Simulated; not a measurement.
# WH+ (quintet): the correlation ladder, def2-TZVP

How much of the correlation energy of WH+ (quintet) does each wave-function method recover here?

Program: an electronic-structure code, Gaussian basis. Level of theory: def2-TZVP, core rule «outside noble gas», up to 4 orbitals frozen. These are calculated values, not measurements.

The runs, in order: UHF; CCSD(T) on ROHF; CCSD(T) on UHF; CISD as a restricted active space (open shells left free, so some higher excitations enter); CCSDT(Q) on ROHF; CCSDT(Q) on UHF; CISDTQ; CCSDTQ on ROHF; CCSDTQ on UHF; Full CI.

9 further runs of the same task are left out: 2 for a known fault of the program, 2 that didn't finish, 5 set aside as unsound or not needed. Runs told in other sessions of the task aren't counted.

## Step 1: What is computed

The geometry is a PBE0/def2-TZVP stationary point (not a proven minimum) of the parent state, kept for this charge and spin. No spin-orbit coupling is included. Elements past krypton take def2 core potentials.

2 atoms, charge 1, spin multiplicity 5.

Atoms are counted from 1 here; the program's logs count them from 0.

Bond lengths: W1–H2 1.690 Å.

In the tables R marks a restricted open-shell determinant and U an unrestricted one; energies count from the table's Hartree-Fock row.

## Step 2: UHF

The input, in.yaml:

```yaml
crystal:
  periodic: [false, false, false]
  atoms:
    - {symbol: W, position_ang: [0.000000, 0.000000, 0.000000]}
    - {symbol: H, position_ang: [0.000000, 0.000000, 1.689971]}
basis:
  gaussian: {orbitals: def2-TZVP}
total_charge: 1
magnetization: {spin_polarized: true, initial_magnetization: 4}
hamiltonian: {xc: hf}
output: {orbitals: {seedname: orbitals}}
```

Run with:

```console
> dft run in.yaml --threads 1 --pin off --events-out ev --progress --plain --max-ram 4160MiB --backend cpu
```

Log:

```text
Functional definition: HF
  name "HF"
  cite "Fock, Z. Phys. 61, 126 (1930) doi:10.1007/BF01340294"
  parent pbe
  exchange = exact_x
  correlation = 0
424 factors; integrals over basis functions are off by at most 8.8e-4 eV
mean field evaluation 1: about -1812.6192 eV, gradient 1.3e1 eV
mean field evaluation 2: about -1812.6236 eV, gradient 1.3e1 eV
mean field evaluation 4: about -1813.4511 eV, gradient 1.7e0 eV
mean field evaluation 8: about -1813.5443 eV, gradient 2.8e-1 eV
mean field evaluation 16: about -1813.5512 eV, gradient 6.5e-1 eV
mean field evaluation 32: about -1813.6015 eV, gradient 1.7e-4 eV
mean field evaluation 64: about -1813.5814 eV, gradient 1.2e-1 eV
mean field evaluation 96: about -1813.4916 eV, gradient 2.2e0 eV
mean field evaluation 128: about -1812.9679 eV, gradient 1.1e1 eV
mean field evaluation 160: about -1813.3283 eV, gradient 4.3e0 eV
mean field evaluation 192: about -1813.5480 eV, gradient 3.7e-2 eV
mean field -1813.60148862 eV, -66.6486254035 hartree, gradient 4.5e-6 eV, S^2 6.053899; 7 other end points of the search recorded, 0 dependent functions left out
reference -1813.60148862 eV, -66.6486254035 hartree; 9, 5 occupied and 37, 41 virtual orbitals, 424 factors
Total energy: -1813.60148862 eV, -66.6486254035 hartree
```

Run time: 1 s. Hardware: 1 thread of AMD EPYC 7R13, shared host.

From the report: ⟨S²⟩ of the determinant 6.054 (pure quintet: 6.00).

## Step 3: CCSD(T) on ROHF

The input, in.yaml:

```yaml
crystal:
  periodic: [false, false, false]
  atoms:
    - {symbol: W, position_ang: [0.000000, 0.000000, 0.000000]}
    - {symbol: H, position_ang: [0.000000, 0.000000, 1.689971]}
basis:
  gaussian: {orbitals: def2-TZVP}
total_charge: 1
magnetization: {spin_polarized: false, initial_magnetization: 4}
correlation: {method: ccsd_t, electrons: outside_noble_gas}
output: {forces: true}
```

Launched as before.

Log, cut to the lines that bear on the results:

```text
Functional definition: HF
  name "HF"
  cite "Fock, Z. Phys. 61, 126 (1930) doi:10.1007/BF01340294"
  parent pbe
[...]
424 factors; integrals over basis functions are off by at most 8.8e-4 eV
[...]
mean field -1813.37924331 eV, -66.6404580392 hartree, gradient 2.0e-6 eV, S^2 6.000000; 28 other end points of the search recorded, 0 dependent functions left out
[...]
determinant -1813.37924331 eV, -66.6404580392 hartree, with singles and doubles -1815.76845624 eV, -66.7282599949 hartree
determinant -1813.27971323 eV, -66.6368003759 hartree, with singles and doubles -1815.72180545 eV, -66.7265456100 hartree
determinant -1813.27936618 eV, -66.6367876221 hartree, with singles and doubles -1815.70650186 eV, -66.7259832132 hartree
determinant -1813.27935711 eV, -66.6367872890 hartree, with singles and doubles -1815.70911550 eV, -66.7260792629 hartree
[...]
determinant -1813.26989634 eV, -66.6364396122 hartree, with singles and doubles -1815.62806046 eV, -66.7231005449 hartree
4 core orbitals not correlated: weight in the atoms' cores, before any rotation towards them, 0.999 or more for the frozen orbitals, at most 0.000 for the correlated occupied ones
reference -1813.37924331 eV, -66.6404580392 hartree; 5, 1 occupied and 37, 41 virtual orbitals, 424 factors
second order -1.92698420 eV of doubles, -0.02632216 eV of singles
cycle   1  -2.38373549 eV  change   -1.9e-7 eV  update   4.0e-6
[...]
cycle  14  -2.38373649 eV  change    4.7e-9 eV  update   2.7e-8
perturbative correction -0.04840473 eV, -0.0017788408 hartree
[...]
Total energy: -1815.81138453 eV, -66.7298375802 hartree
Atom 0 at     0.000000     0.000000     0.000000 Å, force    -0.000000     0.000000    -0.305353 eV/Å
Atom 1 at     0.000000     0.000000     1.689971 Å, force     0.000000    -0.000000     0.305353 eV/Å
Dipole moment:    -0.000000    -0.000000    -0.391391 e Å
```

Wall time 9.5 s (1 thread of AMD EPYC 7R13, shared host).

From the report: correlation -2.4321 eV; T1 0.031; largest double amplitude 0.05.

## Step 4: CCSD(T) on UHF

in.yaml, as its differences from that of step 3:

```diff
@@ -8,3 +8,3 @@
 total_charge: 1
-magnetization: {spin_polarized: false, initial_magnetization: 4}
+magnetization: {spin_polarized: true, initial_magnetization: 4}
 correlation: {method: ccsd_t, electrons: outside_noble_gas}
```

Launched as before.

Log, cut to the lines that bear on the results:

```text
Functional definition: HF
  name "HF"
  cite "Fock, Z. Phys. 61, 126 (1930) doi:10.1007/BF01340294"
  parent pbe
[...]
424 factors; integrals over basis functions are off by at most 8.8e-4 eV
[...]
mean field -1813.60148862 eV, -66.6486254035 hartree, gradient 5.6e-7 eV, S^2 6.053899; 25 other end points of the search recorded, 0 dependent functions left out
determinant -1813.60148862 eV, -66.6486254035 hartree, with singles and doubles -1815.86774732 eV, -66.7319088747 hartree
determinant -1813.54802356 eV, -66.6466605990 hartree, with singles and doubles -1815.82173061 eV, -66.7302177916 hartree
determinant -1813.46683639 eV, -66.6436770252 hartree, with singles and doubles -1815.72448764 eV, -66.7266441784 hartree
determinant -1811.14879793 eV, -66.5584906830 hartree, with singles and doubles -1812.79204613 eV, -66.6188789408 hartree
[...]
determinant -1813.46683639 eV, -66.6436770252 hartree, with singles and doubles -1815.72812277 eV, -66.7267777671 hartree
4 core orbitals not correlated: weight in the atoms' cores, before any rotation towards them, 0.999 or more for the frozen orbitals, at most 0.000 for the correlated occupied ones
reference -1813.60148862 eV, -66.6486254035 hartree; 5, 1 occupied and 37, 41 virtual orbitals, 424 factors
second order -1.84131685 eV of doubles, -0.00000000 eV of singles
cycle   1  -2.26741856 eV  change   -9.9e-7 eV  update   3.0e-6
[...]
cycle  10  -2.26742106 eV  change  -2.4e-10 eV  update   1.1e-8
perturbative correction -0.04709329 eV, -0.0017306464 hartree
[...]
Total energy: -1815.91600297 eV, -66.7336822371 hartree
Atom 0 at     0.000000     0.000000     0.000000 Å, force     0.000000     0.000000    -0.292193 eV/Å
Atom 1 at     0.000000     0.000000     1.689971 Å, force     0.000000    -0.000000     0.292193 eV/Å
Dipole moment:     0.000000     0.000000    -0.393233 e Å
```

It took 8.5 s on 1 thread of AMD EPYC 7R13, shared host.

From the report: ⟨S²⟩ of the determinant 6.054 (pure quintet: 6.00); correlation -2.3145 eV; T1 0.027; largest double amplitude 0.04.

## Step 5: CISD as a restricted active space (open shells left free, so some higher excitations enter)

The input, in.yaml:

```yaml
crystal:
  periodic: [false, false, false]
  atoms:
    - {symbol: W, position_ang: [0.000000, 0.000000, 0.000000]}
    - {symbol: H, position_ang: [0.000000, 0.000000, 1.689971]}
basis:
  gaussian: {orbitals: def2-TZVP}
total_charge: 1
magnetization: {spin_polarized: false, initial_magnetization: 4}
correlation: {active_space: {ras: {orbitals: [1, 4, 37], electrons: 6, max_holes: 2, max_particles: 2}, fixed_orbitals: true}}
```

Same command.

Log, cut to the lines that bear on the results:

```text
Functional definition: HF
  name "HF"
  cite "Fock, Z. Phys. 61, 126 (1930) doi:10.1007/BF01340294"
  parent pbe
[...]
424 factors; integrals over basis functions are off by at most 8.8e-4 eV
[...]
mean field -1813.37924331 eV, -66.6404580392 hartree, gradient 2.0e-6 eV, S^2 6.000000; 23 other end points of the search recorded, 0 dependent functions left out
reference -1813.37924331 eV, -66.6404580392 hartree; 9, 5 occupied and 37, 41 virtual orbitals, 424 factors
state -1815.71101106 eV, -66.7261489232 hartree
Total energy: -1815.71101106 eV, -66.7261489232 hartree
```

Run time: 3.5 s. Hardware: 1 thread of AMD EPYC 7R13, shared host.

From the report: 10,548 determinants.

## Step 6: CCSDT(Q) on ROHF

in.yaml, as its differences from that of step 5:

```diff
@@ -9,2 +9,2 @@
 magnetization: {spin_polarized: false, initial_magnetization: 4}
-correlation: {active_space: {ras: {orbitals: [1, 4, 37], electrons: 6, max_holes: 2, max_particles: 2}, fixed_orbitals: true}}
+correlation: {method: ccsdt_q, electrons: outside_noble_gas}
```

Launched as before.

Log, cut to the lines that bear on the results:

```text
Functional definition: HF
  name "HF"
  cite "Fock, Z. Phys. 61, 126 (1930) doi:10.1007/BF01340294"
  parent pbe
[...]
681 factors; integrals over basis functions are off by at most 2.5e-7 eV
[...]
mean field -1813.37924803 eV, -66.6404582125 hartree, gradient 5.5e-7 eV, S^2 6.000000; 30 other end points of the search recorded, 0 dependent functions left out
[...]
determinant -1813.37924803 eV, -66.6404582125 hartree, with singles and doubles -1815.76846579 eV, -66.7282603457 hartree
determinant -1813.27971849 eV, -66.6368005695 hartree, with singles and doubles -1815.72181434 eV, -66.7265459366 hartree
determinant -1813.27937131 eV, -66.6367878109 hartree, with singles and doubles -1815.70651233 eV, -66.7259835981 hartree
determinant -1813.27936227 eV, -66.6367874785 hartree, with singles and doubles -1815.70912399 eV, -66.7260795749 hartree
[...]
determinant -1813.27971849 eV, -66.6368005695 hartree, with singles and doubles -1815.71849693 eV, -66.7264240239 hartree
determinant -1813.27937131 eV, -66.6367878109 hartree, with singles and doubles -1815.70899495 eV, -66.7260748327 hartree
determinant -1813.27936227 eV, -66.6367874785 hartree, with singles and doubles -1815.71029272 eV, -66.7261225247 hartree
determinant -1813.26990115 eV, -66.6364397888 hartree, with singles and doubles -1815.62806557 eV, -66.7231007330 hartree
4 core orbitals not correlated: weight in the atoms' cores, before any rotation towards them, 0.999 or more for the frozen orbitals, at most 0.000 for the correlated occupied ones
reference -1813.37924803 eV, -66.6404582125 hartree; 5, 1 occupied and 37, 41 virtual orbitals, 681 factors
second order -1.92699318 eV of doubles, -0.02632199 eV of singles
cycle   1  -2.23479441 eV  change   -2.8e-1 eV  update   5.7e-2
[...]
cycle  20  -2.44534027 eV  change    2.0e-7 eV  update   2.7e-7
perturbative correction -0.00140509 eV, -0.0000516362 hartree
Total energy: -1815.82599339 eV, -66.7303744460 hartree
```

Run time: 20 s. Hardware: 1 thread of AMD EPYC 7R13, shared host.

From the report: correlation -2.4467 eV; T1 0.030; largest double amplitude 0.05.

## Step 7: CCSDT(Q) on UHF

in.yaml, as its differences from that of step 6:

```diff
@@ -8,3 +8,3 @@
 total_charge: 1
-magnetization: {spin_polarized: false, initial_magnetization: 4}
+magnetization: {spin_polarized: true, initial_magnetization: 4}
 correlation: {method: ccsdt_q, electrons: outside_noble_gas}
```

Same command.

Log, cut to the lines that bear on the results:

```text
Functional definition: HF
  name "HF"
  cite "Fock, Z. Phys. 61, 126 (1930) doi:10.1007/BF01340294"
  parent pbe
[...]
681 factors; integrals over basis functions are off by at most 2.5e-7 eV
[...]
mean field -1813.60149271 eV, -66.6486255538 hartree, gradient 5.0e-7 eV, S^2 6.053899; 25 other end points of the search recorded, 0 dependent functions left out
determinant -1813.60149271 eV, -66.6486255538 hartree, with singles and doubles -1815.86775602 eV, -66.7319091943 hartree
determinant -1813.54802803 eV, -66.6466607629 hartree, with singles and doubles -1815.82173847 eV, -66.7302180807 hartree
determinant -1813.46684047 eV, -66.6436771754 hartree, with singles and doubles -1815.72449458 eV, -66.7266444336 hartree
determinant -1811.14880061 eV, -66.5584907815 hartree, with singles and doubles -1812.79204779 eV, -66.6188790016 hartree
[...]
determinant -1810.20195093 eV, -66.5236946977 hartree, with singles and doubles -1812.25245458 eV, -66.5990493171 hartree
determinant -1813.60149271 eV, -66.6486255538 hartree, with singles and doubles -1815.86891254 eV, -66.7319516957 hartree
determinant -1813.54802803 eV, -66.6466607629 hartree, with singles and doubles -1815.82737528 eV, -66.7304252296 hartree
determinant -1813.46684047 eV, -66.6436771754 hartree, with singles and doubles -1815.72812788 eV, -66.7267779549 hartree
4 core orbitals not correlated: weight in the atoms' cores, before any rotation towards them, 0.999 or more for the frozen orbitals, at most 0.000 for the correlated occupied ones
reference -1813.60149271 eV, -66.6486255538 hartree; 5, 1 occupied and 37, 41 virtual orbitals, 681 factors
second order -1.84132523 eV of doubles, -0.00000000 eV of singles
cycle   1  -2.10887770 eV  change   -2.7e-1 eV  update   5.3e-2
[...]
cycle  19  -2.32897887 eV  change    3.3e-7 eV  update   5.9e-7
perturbative correction -0.00144081 eV, -0.0000529488 hartree
Total energy: -1815.93191239 eV, -66.7342668975 hartree
```

It took 17 s on 1 thread of AMD EPYC 7R13, shared host.

From the report: ⟨S²⟩ of the determinant 6.054 (pure quintet: 6.00); correlation -2.3304 eV; T1 0.028; largest double amplitude 0.05.

(Part 1 of 2 ends here.)
